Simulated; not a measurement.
# GeNH3 (singlet): PBE, r2SCAN, PBE0, B3LYP, wB97M-V, B2PLYP, RPA-PBE over vertical spin and charge gaps, cc-pVTZ

How well do these functionals follow the top wave-function level for GeNH3 (singlet) over vertical spin and charge gaps?

Computed with an electronic-structure code, Gaussian basis. Level: cc-pVTZ, all electrons in the functionals, frozen cores in the correlation of double hybrids and RPA.

To be run: PBE, r2SCAN, PBE0, B3LYP, wB97M-V, B2PLYP, RPA-PBE, at charge 0, singlet; charge 1, doublet.

5 further runs of the same task are left out: 2 for a known fault of the program, 3 set aside as unsound or not needed.

### 1 The geometry

The geometry is a PBE0/def2-TZVP stationary point (not a proven minimum). No spin-orbit coupling is included. The filled d shell of Ge may be among the frozen orbitals whatever the setting's name suggests; the logs give the count.

5 atoms, charge 0, spin multiplicity 1.

Atoms are counted from 1 here; the program's logs count them from 0.

Bond lengths: Ge1–N2 1.703 Å, Ge1–H3 1.543 Å, Ge1–H4 1.529 Å, N2–H5 1.020 Å. Angles: N2–Ge1–H3 128.8°, N2–Ge1–H4 117.8°, H3–Ge1–H4 113.4°, Ge1–N2–H5 110.9°.

No dispersion term is added; wB97M-V holds VV10 nonlocal correlation. B3LYP takes the VWN-RPA correlation.

The geometry shown and the zero of energy belong to the point charge 0, singlet. The yardstick, UCCSD(T), and other wave-function levels (R restricted, U unrestricted, valence and pair active spaces) come from earlier runs.

### 2 PBE, charge 0, singlet

File in.yaml:

```yaml
crystal:
  periodic: [false, false, false]
  atoms:
    - {symbol: Ge, position_ang: [0.000000, 0.013551, 0.270262]}
    - {symbol: N, position_ang: [0.000000, -0.128473, -1.427255]}
    - {symbol: H, position_ang: [0.000000, 1.292635, 1.132552]}
    - {symbol: H, position_ang: [0.000000, -1.274515, 1.094008]}
    - {symbol: H, position_ang: [0.000000, 0.790573, -1.870085]}
basis:
  gaussian: {orbitals: cc-pVTZ}
magnetization: {spin_polarized: true, initial_magnetization: 0}
hamiltonian: {xc: {name: PBE}}
output: {orbitals: {seedname: orbitals}}
```

Run with:

```sh
dft run in.yaml --threads 1 --pin off --events-out ev --progress --plain --max-ram 2816MiB --backend cpu
```

The log of the run:

```text
Functional definition: PBE
  name "PBE"
  cite "Perdew, Burke & Ernzerhof, Phys. Rev. Lett. 77, 3865 (1996) doi:10.1103/PhysRevLett.77.3865"
  parent pbe
  parameter kappa = 0.804
  parameter beta = 0.06672455060314922
  exchange = pbe_x(kappa = kappa, mu = beta*pi^2/3)
  correlation = pbe_c(beta = beta)
712 factors; their error is unknown
mean field evaluation 1: about -58032.5434 eV, gradient 5.9e1 eV
mean field evaluation 2: about -57902.8645 eV, gradient 1.2e2 eV
mean field evaluation 4: about -58046.0085 eV, gradient 1.1e1 eV
mean field evaluation 8: about -58046.7088 eV, gradient 6.1e-2 eV
mean field evaluation 16: about -58046.7016 eV, gradient 4.4e-6 eV
mean field -58046.70157356 eV, -2133.1769373607 hartree, gradient 4.4e-6 eV, S^2 0.000000; 0 other end points of the search recorded, 0 dependent functions left out
reference -58046.70160601 eV, -2133.1769385535 hartree; 21, 21 occupied and 94, 94 virtual orbitals, 712 factors
Total energy: -58046.70160601 eV, -2133.1769385535 hartree
```

Run time: 2 s. Hardware: 1 thread of AMD EPYC 7R13, shared host.

From the report: ⟨S²⟩ of the determinant 0.000 (pure singlet: 0.00).

### 3 PBE, charge 1, doublet

Changes to in.yaml since step 2:

```diff
@@ -10,3 +10,4 @@
   gaussian: {orbitals: cc-pVTZ}
-magnetization: {spin_polarized: true, initial_magnetization: 0}
+total_charge: 1
+magnetization: {spin_polarized: true, initial_magnetization: 1}
 hamiltonian: {xc: {name: PBE}}
```

Run with:

```sh
dft run in.yaml --threads 2 --pin off --events-out ev --progress --plain --max-ram 16896MiB --backend cuda --devices 0, --max-vram 18GiB
```

The log of the run:

```text
Functional definition: PBE
  name "PBE"
  cite "Perdew, Burke & Ernzerhof, Phys. Rev. Lett. 77, 3865 (1996) doi:10.1103/PhysRevLett.77.3865"
  parent pbe
  parameter kappa = 0.804
  parameter beta = 0.06672455060314922
  exchange = pbe_x(kappa = kappa, mu = beta*pi^2/3)
  correlation = pbe_c(beta = beta)
712 factors; their error is unknown
mean field evaluation 1: about -58002.6070 eV, gradient 8.7e1 eV
mean field evaluation 2: about -57789.0736 eV, gradient 1.5e2 eV
mean field evaluation 4: about -58026.9393 eV, gradient 3.9e1 eV
mean field evaluation 8: about -58036.7859 eV, gradient 3.9e-1 eV
mean field evaluation 16: about -58036.7791 eV, gradient 2.1e-3 eV
mean field evaluation 32: about -58036.8281 eV, gradient 9.5e-4 eV
mean field evaluation 64: about -58036.7797 eV, gradient 1.7e-2 eV
mean field -58036.82806152 eV, -2132.8140924858 hartree, gradient 8.5e-6 eV, S^2 0.753673; 7 other end points of the search recorded, 0 dependent functions left out
reference -58036.82809560 eV, -2132.8140937384 hartree; 21, 20 occupied and 94, 95 virtual orbitals, 712 factors
Total energy: -58036.82809560 eV, -2132.8140937384 hartree
```

Wall time 8.5 s (1 × H100 (card shared with other runs) with 2 threads of AMD EPYC 7R13, shared host); peak host memory 0.81 GiB.

From the report: ⟨S²⟩ of the determinant 0.754 (pure doublet: 0.75).

From charge 0, singlet: +952.6 kJ/mol.

### 4 r2SCAN, charge 0, singlet

Changes to in.yaml since step 3:

```diff
@@ -10,5 +10,3 @@
   gaussian: {orbitals: cc-pVTZ}
-total_charge: 1
-magnetization: {spin_polarized: true, initial_magnetization: 1}
-hamiltonian: {xc: {name: PBE}}
-output: {orbitals: {seedname: orbitals}}
+magnetization: {spin_polarized: true, initial_magnetization: 0}
+hamiltonian: {xc: {name: r2SCAN}}
```

Run with:

```sh
dft run in.yaml --threads 1 --pin off --events-out ev --progress --plain --max-ram 2816MiB --backend cpu
```

The log of the run:

```text
Functional definition: r2SCAN
  name "r2SCAN"
  cite "Furness, Kaplan, Ning, Perdew & Sun, J. Phys. Chem. Lett. 11, 8208 (2020) doi:10.1021/acs.jpclett.0c02405"
  cite "Furness, Kaplan, Ning, Perdew & Sun, J. Phys. Chem. Lett. 11, 9248 (2020) doi:10.1021/acs.jpclett.0c03077"
  parent r2scan
  parameter k0 = 0.174
  parameter k1 = 0.065
  parameter a1 = 4.9479
  exchange = r2scan_x(k0 = k0, k1 = k1, a1 = a1)
  correlation = r2scan_c
712 factors; their error is unknown
mean field evaluation 1: about -58044.1143 eV, gradient 5.3e1 eV
mean field evaluation 2: about -57935.6223 eV, gradient 1.2e2 eV
mean field evaluation 4: about -58055.2247 eV, gradient 1.1e1 eV
mean field evaluation 8: about -58055.9659 eV, gradient 1.1e-1 eV
mean field evaluation 16: about -58055.9581 eV, gradient 9.3e-5 eV
mean field -58055.95811004 eV, -2133.5171088022 hartree, gradient 6.1e-6 eV, S^2 0.000000; 1 other end points of the search recorded, 0 dependent functions left out
reference -58055.95812241 eV, -2133.5171092569 hartree; 21, 21 occupied and 94, 94 virtual orbitals, 712 factors
Total energy: -58055.95812241 eV, -2133.5171092569 hartree
```

It took 5.5 s on 1 thread of AMD EPYC 7R13, shared host.

From the report: ⟨S²⟩ of the determinant 0.000 (pure singlet: 0.00).

### 5 r2SCAN, charge 1, doublet

Changes to in.yaml since step 4:

```diff
@@ -10,3 +10,4 @@
   gaussian: {orbitals: cc-pVTZ}
-magnetization: {spin_polarized: true, initial_magnetization: 0}
+total_charge: 1
+magnetization: {spin_polarized: true, initial_magnetization: 1}
 hamiltonian: {xc: {name: r2SCAN}}
```

Run with:

```sh
dft run in.yaml --threads 2 --pin off --events-out ev --progress --plain --max-ram 16896MiB --backend cuda --devices 0, --max-vram 18GiB
```

The log of the run, cut to the lines that bear on the results:

```text
Functional definition: r2SCAN
  name "r2SCAN"
  cite "Furness, Kaplan, Ning, Perdew & Sun, J. Phys. Chem. Lett. 11, 8208 (2020) doi:10.1021/acs.jpclett.0c02405"
  cite "Furness, Kaplan, Ning, Perdew & Sun, J. Phys. Chem. Lett. 11, 9248 (2020) doi:10.1021/acs.jpclett.0c03077"
  parent r2scan
[...]
712 factors; their error is unknown
[...]
mean field -58046.24325553 eV, -2133.1600944840 hartree, gradient 3.8e-6 eV, S^2 0.754124; 4 other end points of the search recorded, 0 dependent functions left out
reference -58046.24326750 eV, -2133.1600949236 hartree; 21, 20 occupied and 94, 95 virtual orbitals, 712 factors
Total energy: -58046.24326750 eV, -2133.1600949236 hartree
```

It took 9 s on 1 × H100 (card shared with other runs) with 2 threads of AMD EPYC 7R13, shared host; peak host memory 0.83 GiB.

From the report: ⟨S²⟩ of the determinant 0.754 (pure doublet: 0.75).

From charge 0, singlet: +937.3 kJ/mol.

### 6 PBE0, charge 0, singlet

Changes to in.yaml since step 5:

```diff
@@ -10,4 +10,4 @@
   gaussian: {orbitals: cc-pVTZ}
-total_charge: 1
-magnetization: {spin_polarized: true, initial_magnetization: 1}
-hamiltonian: {xc: {name: r2SCAN}}
+magnetization: {spin_polarized: true, initial_magnetization: 0}
+hamiltonian: {xc: {name: PBE0}}
+output: {orbitals: {seedname: orbitals}}
```

Run with:

```sh
dft run in.yaml --threads 1 --pin off --events-out ev --progress --plain --max-ram 2816MiB --backend cpu
```

The log of the run:

```text
Functional definition: PBE0
  name "PBE0"
  cite "Adamo & Barone, J. Chem. Phys. 110, 6158 (1999) doi:10.1063/1.478522"
  cite "Perdew, Burke & Ernzerhof, Phys. Rev. Lett. 77, 3865 (1996) doi:10.1103/PhysRevLett.77.3865"
  parent pbe
  parameter a = 0.25
  parameter kappa = 0.804
  parameter beta = 0.06672455060314922
  exchange = (1 - a)*pbe_x(kappa = kappa, mu = beta*pi^2/3) + a*exact_x
  correlation = pbe_c(beta = beta)
772 factors; their error is unknown
mean field evaluation 1: about -58038.0294 eV, gradient 4.8e1 eV
mean field evaluation 2: about -57972.9162 eV, gradient 1.0e2 eV
mean field evaluation 4: about -58047.7208 eV, gradient 4.7e0 eV
mean field evaluation 8: about -58047.8556 eV, gradient 1.1e-1 eV
mean field evaluation 16: about -58048.0595 eV, gradient 7.1e-5 eV
mean field -58048.05945684 eV, -2133.2268386511 hartree, gradient 1.4e-5 eV, S^2 0.000000; 1 other end points of the search recorded, 0 dependent functions left out
reference -58048.05948140 eV, -2133.2268395534 hartree; 21, 21 occupied and 94, 94 virtual orbitals, 772 factors
Total energy: -58048.05948140 eV, -2133.2268395534 hartree
```

It took 3.2 s on 1 thread of AMD EPYC 7R13, shared host; peak memory 0.28 GiB.

From the report: ⟨S²⟩ of the determinant 0.000 (pure singlet: 0.00).

The fields below are evaluated on a grid from the run's orbitals.

Frontier orbitals at PBE0/cc-pVTZ (alpha spin), with the share of their density that lies nearest to each atom:

```
orbital  energy (eV)                                    lies on
 HOMO-1        -7.73                  N2 70 %; H3 13 %; H5 10 %
   HOMO        -7.50                  N2 64 %; Ge1 23 %; H5 8 %
   LUMO        -1.79  Ge1 40 %; N2 26 %; H3, H4 about 15 % each
```

ELF in a plane through or near 5 of the atoms.

Ten even steps from '0' (0.00) to '9' (1.00):
```
0000000000000000000000000000
0000000000000000000000000000
0000000000000000000000000000
0000000000000000012220000000
0000000244420000489995100000
0000002577651000799999510000
0000013789884102999999840000
0000013789986313899999950000
0000013783537212379999840000
0000025897355264425785300000
0000258999763265413320000000
0000158998533222356520000000
0000025763112468999971000000
0000001110001599999994000000
0000000000001599999993000000
0000000000000489999981000000
0000000000000157988620000000
0000000000000001211000000000
0000000000000000000000000000
0000000000000000000000000000
```
The map spans 8.8 Å across and 8.1 Å up, centred on the molecule. Atoms in the plane (x, y in Å): Ge1 (0.4, 0.0), N2 (-1.2, 0.6), H3 (1.0, -1.4), H4 (1.6, 1.1), H5 (-1.8, -0.2).

log10 of the density (e/Å³) in the same plane.

Ten even steps from '0' (-4.0) to '9' (1.9):
```
0000000000000000000000000000
0000000000000000000000000000
0000000000110001111110000000
0000001122222212222221100000
0000012333333333333332211000
0000123344444333444443221000
0001233455655444556554321000
0001234567776555667654322000
0002344677976677666654322000
0002345677777799866554321000
0002345677666799865543221000
0002234565555667665543211000
0001223444445556666543210000
0000112333334456666543210000
0000001112223445555432210000
0000000011123344444432110000
0000000000012233333321100000
0000000000001112222110000000
0000000000000001111000000000
0000000000000000000000000000
```
The map spans 8.8 Å across and 8.1 Å up, centred on the molecule. Atoms in the plane (x, y in Å): Ge1 (0.4, 0.0), N2 (-1.2, 0.6), H3 (1.0, -1.4), H4 (1.6, 1.1), H5 (-1.8, -0.2).

On the surface of density 0.002 e/bohr³ the electrostatic potential runs from -1.98 V near N2 to 1.84 V near Ge1.

### 7 PBE0, charge 1, doublet

Changes to in.yaml since step 6:

```diff
@@ -10,3 +10,4 @@
   gaussian: {orbitals: cc-pVTZ}
-magnetization: {spin_polarized: true, initial_magnetization: 0}
+total_charge: 1
+magnetization: {spin_polarized: true, initial_magnetization: 1}
 hamiltonian: {xc: {name: PBE0}}
```

Run with:

```sh
dft run in.yaml --threads 2 --pin off --events-out ev --progress --plain --max-ram 16896MiB --backend cuda --devices 0, --max-vram 18GiB
```

The log of the run:

```text
Functional definition: PBE0
  name "PBE0"
  cite "Adamo & Barone, J. Chem. Phys. 110, 6158 (1999) doi:10.1063/1.478522"
  cite "Perdew, Burke & Ernzerhof, Phys. Rev. Lett. 77, 3865 (1996) doi:10.1103/PhysRevLett.77.3865"
  parent pbe
  parameter a = 0.25
  parameter kappa = 0.804
  parameter beta = 0.06672455060314922
  exchange = (1 - a)*pbe_x(kappa = kappa, mu = beta*pi^2/3) + a*exact_x
  correlation = pbe_c(beta = beta)
772 factors; their error is unknown
mean field evaluation 1: about -58010.7204 eV, gradient 7.6e1 eV
mean field evaluation 2: about -57872.3861 eV, gradient 1.3e2 eV
mean field evaluation 4: about -58035.0770 eV, gradient 2.2e1 eV
mean field evaluation 8: about -58038.0563 eV, gradient 3.1e-1 eV
mean field evaluation 16: about -58038.2611 eV, gradient 1.0e-3 eV
mean field evaluation 32: about -58038.4528 eV, gradient 6.5e-3 eV
mean field -58038.45278191 eV, -2132.8737998589 hartree, gradient 2.1e-6 eV, S^2 0.752857; 2 other end points of the search recorded, 0 dependent functions left out
reference -58038.45280753 eV, -2132.8738008005 hartree; 21, 20 occupied and 94, 95 virtual orbitals, 772 factors
Total energy: -58038.45280753 eV, -2132.8738008005 hartree
```

Run time: 8.5 s. Hardware: 1 × H100 (card shared with other runs) with 2 threads of AMD EPYC 7R13, shared host; peak host memory 0.82 GiB.

From the report: ⟨S²⟩ of the determinant 0.753 (pure doublet: 0.75).

From charge 0, singlet: +926.9 kJ/mol.

### 8 B3LYP, charge 0, singlet

Changes to in.yaml since step 7:

```diff
@@ -10,5 +10,3 @@
   gaussian: {orbitals: cc-pVTZ}
-total_charge: 1
-magnetization: {spin_polarized: true, initial_magnetization: 1}
-hamiltonian: {xc: {name: PBE0}}
-output: {orbitals: {seedname: orbitals}}
+magnetization: {spin_polarized: true, initial_magnetization: 0}
+hamiltonian: {xc: {name: B3LYP}}
```

Run with:

```sh
dft run in.yaml --threads 1 --pin off --events-out ev --progress --plain --max-ram 2816MiB --backend cpu
```

The log of the run, cut to the lines that bear on the results:

```text
Functional definition: B3LYP
  name "B3LYP"
  cite "Stephens, Devlin, Chabalowski & Frisch, J. Phys. Chem. 98, 11623 (1994) doi:10.1021/j100096a001"
  cite "Becke, Phys. Rev. A 38, 3098 (1988) doi:10.1103/PhysRevA.38.3098"
  cite "Lee, Yang & Parr, Phys. Rev. B 37, 785 (1988) doi:10.1103/PhysRevB.37.785"
  cite "Vosko, Wilk & Nusair, Can. J. Phys. 58, 1200 (1980) doi:10.1139/p80-159"
[...]
769 factors; their error is unknown
[...]
mean field -58058.45402756 eV, -2133.6088320793 hartree, gradient 2.5e-5 eV, S^2 0.000000; 1 other end points of the search recorded, 0 dependent functions left out
reference -58058.45423154 eV, -2133.6088395753 hartree; 21, 21 occupied and 94, 94 virtual orbitals, 769 factors
Total energy: -58058.45423154 eV, -2133.6088395753 hartree
```

It took 3.2 s on 1 thread of AMD EPYC 7R13, shared host; peak memory 0.28 GiB.

From the report: ⟨S²⟩ of the determinant 0.000 (pure singlet: 0.00).

### 9 B3LYP, charge 1, doublet

Changes to in.yaml since step 8:

```diff
@@ -10,3 +10,4 @@
   gaussian: {orbitals: cc-pVTZ}
-magnetization: {spin_polarized: true, initial_magnetization: 0}
+total_charge: 1
+magnetization: {spin_polarized: true, initial_magnetization: 1}
 hamiltonian: {xc: {name: B3LYP}}
```

Run with:

```sh
dft run in.yaml --threads 2 --pin off --events-out ev --progress --plain --max-ram 16896MiB --backend cuda --devices 0, --max-vram 18GiB
```

The log of the run, cut to the lines that bear on the results:

```text
Functional definition: B3LYP
  name "B3LYP"
  cite "Stephens, Devlin, Chabalowski & Frisch, J. Phys. Chem. 98, 11623 (1994) doi:10.1021/j100096a001"
  cite "Becke, Phys. Rev. A 38, 3098 (1988) doi:10.1103/PhysRevA.38.3098"
  cite "Lee, Yang & Parr, Phys. Rev. B 37, 785 (1988) doi:10.1103/PhysRevB.37.785"
  cite "Vosko, Wilk & Nusair, Can. J. Phys. 58, 1200 (1980) doi:10.1139/p80-159"
[...]
769 factors; their error is unknown
[...]
mean field -58048.70196022 eV, -2133.2504502148 hartree, gradient 2.1e-6 eV, S^2 0.752404; 2 other end points of the search recorded, 0 dependent functions left out
reference -58048.70216753 eV, -2133.2504578332 hartree; 21, 20 occupied and 94, 95 virtual orbitals, 769 factors
Total energy: -58048.70216753 eV, -2133.2504578332 hartree
```

Run time: 6 s. Hardware: 1 × H100 (card shared with other runs) with 2 threads of AMD EPYC 7R13, shared host; peak host memory 0.82 GiB.

From the report: ⟨S²⟩ of the determinant 0.752 (pure doublet: 0.75).

From charge 0, singlet: +940.9 kJ/mol.

### 10 wB97M-V, charge 0, singlet

Changes to in.yaml since step 9:

```diff
@@ -10,4 +10,4 @@
   gaussian: {orbitals: cc-pVTZ}
-total_charge: 1
-magnetization: {spin_polarized: true, initial_magnetization: 1}
-hamiltonian: {xc: {name: B3LYP}}
+magnetization: {spin_polarized: true, initial_magnetization: 0}
+hamiltonian: {xc: {name: wB97M-V}}
+output: {orbitals: {seedname: orbitals}}
```

Run with:

```sh
dft run in.yaml --threads 1 --pin off --events-out ev --progress --plain --max-ram 2816MiB --backend cpu
```

The log of the run, cut to the lines that bear on the results:

```text
Functional definition: wB97M-V
  name "wB97M-V"
  cite "Mardirossian & Head-Gordon, J. Chem. Phys. 144, 214110 (2016) doi:10.1063/1.4952647"
  cite "Becke, J. Chem. Phys. 107, 8554 (1997) doi:10.1063/1.475007"
  cite "Vydrov & Van Voorhis, J. Chem. Phys. 133, 244103 (2010) doi:10.1063/1.3521275"
  # Of w^i u^j: cxij and so on, Table III.
[...]
  gx(w, u) = 1 - cx + cx01*u + cx10*w
  gss(w, u) = css00 + css04*u^4 + css10*w + css20*w^2 + css43*w^4*u^3
  gos(w, u) = cos00 + cos10*w + (cos20 + cos21*u)*w^2 + (cos60 + cos61*u)*w^6
[...]
      + integral(e_c_pw_mod_opposite_spin*gos(b97_w_opposite, b97_u_opposite)) + vv10(b, c)
762 factors; their error is unknown
160 factors; integrals over basis functions are off by at most 5.4e-6 eV
[...]
mean field -58053.08960280 eV, -2133.4116931056 hartree, gradient 4.9e-5 eV, S^2 0.000000; 1 other end points of the search recorded, 0 dependent functions left out
reference -58053.08964367 eV, -2133.4116946074 hartree; 21, 21 occupied and 94, 94 virtual orbitals, 762 factors
Total energy: -58053.08964367 eV, -2133.4116946074 hartree
```

Run time: 11 s. Hardware: 1 thread of AMD EPYC 7R13, shared host; peak memory 0.4 GiB.

From the report: ⟨S²⟩ of the determinant 0.000 (pure singlet: 0.00).

### 11 wB97M-V, charge 1, doublet

Changes to in.yaml since step 10:

```diff
@@ -10,3 +10,4 @@
   gaussian: {orbitals: cc-pVTZ}
-magnetization: {spin_polarized: true, initial_magnetization: 0}
+total_charge: 1
+magnetization: {spin_polarized: true, initial_magnetization: 1}
 hamiltonian: {xc: {name: wB97M-V}}
```

Run with:

```sh
dft run in.yaml --threads 2 --pin off --events-out ev --progress --plain --max-ram 16896MiB --backend cuda --devices 0, --max-vram 18GiB
```

The log of the run, cut to the lines that bear on the results:

```text
Functional definition: wB97M-V
  name "wB97M-V"
  cite "Mardirossian & Head-Gordon, J. Chem. Phys. 144, 214110 (2016) doi:10.1063/1.4952647"
  cite "Becke, J. Chem. Phys. 107, 8554 (1997) doi:10.1063/1.475007"
  cite "Vydrov & Van Voorhis, J. Chem. Phys. 133, 244103 (2010) doi:10.1063/1.3521275"
  # Of w^i u^j: cxij and so on, Table III.
[...]
  gx(w, u) = 1 - cx + cx01*u + cx10*w
  gss(w, u) = css00 + css04*u^4 + css10*w + css20*w^2 + css43*w^4*u^3
  gos(w, u) = cos00 + cos10*w + (cos20 + cos21*u)*w^2 + (cos60 + cos61*u)*w^6
[...]
      + integral(e_c_pw_mod_opposite_spin*gos(b97_w_opposite, b97_u_opposite)) + vv10(b, c)
762 factors; their error is unknown
160 factors; integrals over basis functions are off by at most 5.4e-6 eV
[...]
mean field -58043.48717447 eV, -2133.0588103732 hartree, gradient 4.9e-6 eV, S^2 0.752422; 2 other end points of the search recorded, 0 dependent functions left out
reference -58043.48721426 eV, -2133.0588118355 hartree; 21, 20 occupied and 94, 95 virtual orbitals, 762 factors
Total energy: -58043.48721426 eV, -2133.0588118355 hartree
```

Wall time 8 s (1 × H100 (card shared with other runs) with 2 threads of AMD EPYC 7R13, shared host); peak host memory 0.91 GiB.

From the report: ⟨S²⟩ of the determinant 0.752 (pure doublet: 0.75).

From charge 0, singlet: +926.5 kJ/mol.

### 12 B2PLYP, charge 0, singlet

Changes to in.yaml since step 11:

```diff
@@ -10,5 +10,4 @@
   gaussian: {orbitals: cc-pVTZ}
-total_charge: 1
-magnetization: {spin_polarized: true, initial_magnetization: 1}
-hamiltonian: {xc: {name: wB97M-V}}
-output: {orbitals: {seedname: orbitals}}
+magnetization: {spin_polarized: true, initial_magnetization: 0}
+hamiltonian: {xc: {name: B2PLYP}}
+correlation: {electrons: outside_noble_gas}
```

Run with:

```sh
dft run in.yaml --threads 1 --pin off --events-out ev --progress --plain --max-ram 2816MiB --backend cpu
```

The log of the run, cut to the lines that bear on the results:

```text
Functional definition: B2PLYP
  name "B2PLYP"
  cite "Grimme, J. Chem. Phys. 124, 034108 (2006) doi:10.1063/1.2148954"
  cite "Becke, Phys. Rev. A 38, 3098 (1988) doi:10.1103/PhysRevA.38.3098"
  cite "Lee, Yang & Parr, Phys. Rev. B 37, 785 (1988) doi:10.1103/PhysRevB.37.785"
[...]
686 factors; integrals over basis functions are off by at most 1.6e-3 eV
[...]
mean field -58041.56975642 eV, -2132.9883465596 hartree, gradient 3.9e-6 eV, S^2 0.000000; 3 other end points of the search recorded, 0 dependent functions left out
15 core orbitals not correlated: weight in the atoms' cores, before any rotation towards them, 0.997 or more for the frozen orbitals, at most 0.004 for the correlated occupied ones
reference -58041.56988580 eV, -2132.9883513139 hartree; 6, 6 occupied and 94, 94 virtual orbitals, 686 factors
second order -11.62226669 eV of doubles, -0.00000000 eV of singles
Total energy: -58044.70789780 eV, -2133.1036711281 hartree
```

Run time: 9 s. Hardware: 1 thread of AMD EPYC 7R13, shared host; peak memory 0.38 GiB.

From the report: ⟨S²⟩ of the determinant 0.000 (pure singlet: 0.00).

(Continued in part 2 of 2.)
